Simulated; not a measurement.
# GeC (singlet): correlated methods under varied settings at distance Ge1–C2 = 2.123 Å

What do other methods and options give for GeC (singlet) at this geometry, and how long do they take?

Program: an electronic-structure code, Gaussian basis. Level of theory: the settings change from run to run. These are calculated values, not measurements.

33 further runs of the same task are left out: 1 for a mislabelled method, 2 for a known fault of the program, 21 that didn't finish, 9 set aside as unsound or not needed.

## (1) What is computed

The geometry derives from a PBE0/def2-TZVP stationary point (not a proven minimum). One bond is set to the value named and the two fragments are kept rigid. No spin-orbit coupling is included. The filled d shell of Ge may be among the frozen orbitals whatever the setting's name suggests; the logs give the count.

2 atoms, charge 0, spin multiplicity 1.

Atoms are counted from 1 here; the program's logs count them from 0.

Bond lengths: Ge1–C2 2.123 Å.

## (2) NEVPT2(12,7)/6-31G

File in.yaml:

```yaml
crystal:
  periodic: [false, false, false]
  atoms:
    - {symbol: Ge, position_ang: [0.000000, 0.000000, 0.000000]}
    - {symbol: C, position_ang: [0.000000, 0.000000, 2.123000]}
basis:
  gaussian: {orbitals: 6-31G, fitting: {mean_field: def2-universal-jkfit}}
correlation: {method: sc_nevpt2, electrons: valence, active_space: {window: {electrons: 12, orbitals: 7}, states: [{multiplicity: 1, weights: [1, 1, 0.5]}]}}
accuracy: high
output: {forces: true}
```

Command:

```
> dft run in.yaml --threads 1 --pin off --events-out ev --progress --plain --max-ram 2393MiB
```

What it wrote, shortened:

```text
Functional definition: HF
  name "HF"
  cite "Fock, Z. Phys. 61, 126 (1930) doi:10.1007/BF01340294"
  parent pbe
[...]
341 factors; integrals over basis functions are off by at most 2.2e-3 eV
[...]
mean field -57487.74151263 eV, -2112.6355339985 hartree, gradient 2.5e-8 eV, S^2 0.000000; 6 other end points of the search recorded, 0 dependent functions left out; unrestricted orbitals would lower it
reference -57487.74151263 eV, -2112.6355339985 hartree; 19, 19 occupied and 19, 19 virtual orbitals, 341 factors
state -57488.09339641 eV, -2112.6484654888 hartree
state -57488.09339641 eV, -2112.6484654888 hartree
state -57487.69682485 eV, -2112.6338917527 hartree
state -57488.09339641 eV, -2112.6484654888 hartree; corrected -57494.76206429 eV, -2112.8935345134 hartree
state -57488.09339641 eV, -2112.6484654888 hartree; corrected -57494.76206429 eV, -2112.8935345134 hartree
state -57487.69682485 eV, -2112.6338917527 hartree; corrected -57494.67740297 eV, -2112.8904232670 hartree
WARN: 2 active orbitals are nearly empty or full. The corrections depend on them more than the energy does, and are more stable in an active space without them
[...]
Total energy: -57494.74513203 eV, -2112.8929122641 hartree
Atom 0 at     0.000000     0.000000     0.000000 Å, force     0.000000    -0.000000     2.067547 eV/Å
Atom 1 at     0.000000     0.000000     2.123000 Å, force    -0.000000     0.000000    -2.067547 eV/Å
Dipole moment:     0.000000    -0.000000    -0.418630 e Å
```

It took 2.4 s on 1 thread of Arm Neoverse V1, shared host.

From the report: 10 determinants; active occupations (of the averaged states) 2.00, 2.00, 2.00, 2.00, 1.99, 1.01, 1.01. The report marks this result as in doubt.

## (3) MRCISD+Q(8,5)/cc-pVDZ

File in.yaml:

```yaml
crystal:
  periodic: [false, false, false]
  atoms:
    - {symbol: Ge, position_ang: [0.000000, 0.000000, 0.000000]}
    - {symbol: C, position_ang: [0.000000, 0.000000, 2.123000]}
basis:
  gaussian: {orbitals: cc-pVDZ}
correlation: {method: fic_mrcisd_q, electrons: outside_noble_gas, active_space: {window: {electrons: 8, orbitals: 5}, states: [{multiplicity: 1, weights: [0.5, 1]}], root: 0}}
```

Same command.

What it wrote, shortened:

```text
Functional definition: HF
  name "HF"
  cite "Fock, Z. Phys. 61, 126 (1930) doi:10.1007/BF01340294"
  parent pbe
[...]
768 factors; integrals over basis functions are off by at most 1.4e-7 eV
[...]
mean field -57496.47301475 eV, -2112.9564107830 hartree, gradient 1.6e-6 eV, S^2 0.000000; 9 other end points of the search recorded, 0 dependent functions left out; unrestricted orbitals would lower it
reference -57496.47301475 eV, -2112.9564107830 hartree; 19, 19 occupied and 22, 22 virtual orbitals, 768 factors
state -57496.84283647 eV, -2112.9700014806 hartree
state -57496.84283647 eV, -2112.9700014806 hartree
contracted CI cycle   1: correlation 0.00000000 eV, 0.0000000000 hartree, residual 1.55e1 eV
contracted CI cycle   2: correlation -4.79575143 eV, -0.1762406144 hartree, residual 3.19e0 eV
contracted CI cycle   3: correlation -5.06432935 eV, -0.1861106711 hartree, residual 1.05e0 eV
[...]
contracted CI cycle   6: correlation -5.10618541 eV, -0.1876488528 hartree, residual 7.30e-2 eV
contracted CI cycle   7: correlation -5.10633403 eV, -0.1876543145 hartree, residual 2.68e-2 eV
contracted CI cycle   8: correlation -5.10635191 eV, -0.1876549715 hartree, residual 8.90e-3 eV
contracted CI cycle   9: correlation -5.10635412 eV, -0.1876550526 hartree, residual 2.89e-3 eV
contracted CI cycle  10: correlation -5.10635439 eV, -0.1876550628 hartree, residual 1.11e-3 eV
contracted CI cycle  11: correlation -5.10635443 eV, -0.1876550640 hartree, residual 3.71e-4 eV
state -57496.84283647 eV, -2112.9700014806 hartree; corrected -57502.71761042 eV, -2113.1858954409 hartree
state -57496.84283647 eV, -2112.9700014806 hartree; corrected -57502.71761042 eV, -2113.1858954409 hartree
an earlier search ended where averaged states of different weights were degenerate, so these states were given the mean of their weights and the orbitals were optimised with it
Total energy: -57502.71761042 eV, -2113.1858954409 hartree
```

It took 3 s on 1 thread of Arm Neoverse V1, shared host.

From the report: 2 determinants; active occupations (of the averaged states) 2.00, 2.00, 2.00, 1.00, 1.00.

## (4) BCCD on RHF/cc-pVDZ

File in.yaml:

```yaml
crystal:
  periodic: [false, false, false]
  atoms:
    - {symbol: Ge, position_ang: [0.000000, 0.000000, 0.000000]}
    - {symbol: C, position_ang: [0.000000, 0.000000, 2.123000]}
basis:
  gaussian: {orbitals: cc-pVDZ}
magnetization: {spin_polarized: false}
correlation: {method: bccd, electrons: outside_noble_gas}
scf: {lower_state_search: light}
```

Launched as before.

What it wrote, shortened:

```text
Functional definition: HF
  name "HF"
  cite "Fock, Z. Phys. 61, 126 (1930) doi:10.1007/BF01340294"
  parent pbe
[...]
462 factors; integrals over basis functions are off by at most 8.1e-4 eV
[...]
mean field -57496.47297133 eV, -2112.9564091872 hartree, gradient 1.2e-6 eV, S^2 0.000000; 10 other end points of the search recorded, 0 dependent functions left out; unrestricted orbitals would lower it
determinant -57496.47297133 eV, -2112.9564091872 hartree, with singles and doubles -57502.29571095 eV, -2113.1703909213 hartree
determinant -57494.45877727 eV, -2112.8823889210 hartree, with singles and doubles -57501.52979113 eV, -2113.1422438871 hartree
determinant -57494.45070621 eV, -2112.8820923149 hartree, with singles and doubles -57501.52746741 eV, -2113.1421584921 hartree
[...]
unrestricted determinant -57498.09773876 eV, -2113.0161182891 hartree, S^2 1.8236
15 core orbitals not correlated: weight in the atoms' cores, before any rotation towards them, 1.000 or more for the frozen orbitals, at most 0.000 for the correlated occupied ones
reference -57496.47297133 eV, -2112.9564091872 hartree; 4, 4 occupied and 22, 22 virtual orbitals, 462 factors
second order -4.88484923 eV of doubles, -0.00000000 eV of singles
cycle   1  -5.78800220 eV  change    3.5e-2 eV  update   7.8e-3
[...]
cycle  12  -5.79658711 eV  change    5.3e-6 eV  update   7.7e-6
Total energy: -57502.26955844 eV, -2113.1694298344 hartree
```

Run time: 5.5 s. Hardware: 1 thread of Arm Neoverse V1, shared host.

From the report: correlation -5.7966 eV; largest double amplitude 0.24.

## (5) HF/6-31G

File in.yaml:

```yaml
crystal:
  periodic: [false, false, false]
  atoms:
    - {symbol: Ge, position_ang: [0.000000, 0.000000, 0.000000]}
    - {symbol: C, position_ang: [0.000000, 0.000000, 2.123000]}
basis:
  gaussian: {orbitals: 6-31G}
magnetization: {spin_polarized: false}
hamiltonian: {xc: hf}
output: {orbitals: {seedname: orbitals}}
```

Launched as before.

What it wrote:

```text
Functional definition: HF
  name "HF"
  cite "Fock, Z. Phys. 61, 126 (1930) doi:10.1007/BF01340294"
  parent pbe
  exchange = exact_x
  correlation = 0
377 factors; integrals over basis functions are off by at most 5.6e-4 eV
mean field evaluation 1: about -57487.3947 eV, gradient 7.9e0 eV
mean field evaluation 2: about -57487.3954 eV, gradient 7.9e0 eV
mean field evaluation 4: about -57487.7120 eV, gradient 1.4e0 eV
mean field evaluation 8: about -57487.7441 eV, gradient 4.3e-2 eV
mean field evaluation 16: about -57468.0185 eV, gradient 4.5e1 eV
mean field evaluation 32: about -57487.7217 eV, gradient 8.7e-1 eV
mean field -57487.74385204 eV, -2112.6356199700 hartree, gradient 1.9e-5 eV, S^2 0.000000; 0 other end points of the search recorded, 0 dependent functions left out
reference -57487.74385204 eV, -2112.6356199700 hartree; 19, 19 occupied and 19, 19 virtual orbitals, 377 factors
Total energy: -57487.74385204 eV, -2112.6356199700 hartree
```

Wall time 0.42 s (1 thread of Arm Neoverse V1, shared host).

## (6) CASSCF(10,6)/6-31G*

File in.yaml:

```yaml
crystal:
  periodic: [false, false, false]
  atoms:
    - {symbol: Ge, position_ang: [0.000000, 0.000000, 0.000000]}
    - {symbol: C, position_ang: [0.000000, 0.000000, 2.123000]}
basis:
  gaussian: {orbitals: "6-31G*"}
correlation: {active_space: {window: {electrons: 10, orbitals: 6}}}
output: {forces: true}
```

Same command.

What it wrote, shortened:

```text
Functional definition: HF
  name "HF"
  cite "Fock, Z. Phys. 61, 126 (1930) doi:10.1007/BF01340294"
  parent pbe
[...]
452 factors; integrals over basis functions are off by at most 7.4e-4 eV
[...]
mean field -57489.36049507 eV, -2112.6950305059 hartree, gradient 2.9e-6 eV, S^2 0.000000; 7 other end points of the search recorded, 0 dependent functions left out
reference -57489.36049507 eV, -2112.6950305059 hartree; 19, 19 occupied and 31, 31 virtual orbitals, 452 factors
state -57490.69222124 eV, -2112.7439705399 hartree
[...]
Total energy: -57490.69222124 eV, -2112.7439705399 hartree
Atom 0 at     0.000000     0.000000     0.000000 Å, force    -0.000000     0.000000     2.209675 eV/Å
Atom 1 at     0.000000     0.000000     2.123000 Å, force     0.000000    -0.000000    -2.209675 eV/Å
Dipole moment:     0.000000     0.000000    -0.329027 e Å
```

Run time: 11 s. Hardware: 1 thread of Arm Neoverse V1, shared host.

From the report: 36 determinants; active occupations 2.00, 2.00, 2.00, 2.00, 1.74, 0.26.

## (7) All runs side by side

 † marks a result that the program doubts.

```tsv
level	correlated	functions	energy (eV)	time
NEVPT2(12,7)/6-31G (mean of several states) †	valence	38	-57494.7451	2.4 s
MRCISD+Q(8,5)/cc-pVDZ (lowest root of an average)	outside noble gas	41	-57502.7176	3 s
BCCD on RHF/cc-pVDZ	outside noble gas	41	-57502.2696	5.5 s
HF/6-31G		38	-57487.7439	0.42 s
CASSCF(10,6)/6-31G*		50	-57490.6922	11 s
```

## (8) Outcome

| quantity | value |
| --- | --- |
| runs | 5 |
| quickest | HF/6-31G, 0.42 s |
| slowest | CASSCF(10,6)/6-31G*, 11 s |

What this shows: Total energies in different bases, with other cores or another treatment of relativity can't be set against each other. CASSCF(10,6)/6-31G* took 26 times as long as HF/6-31G; the jobs differ in more than the method.
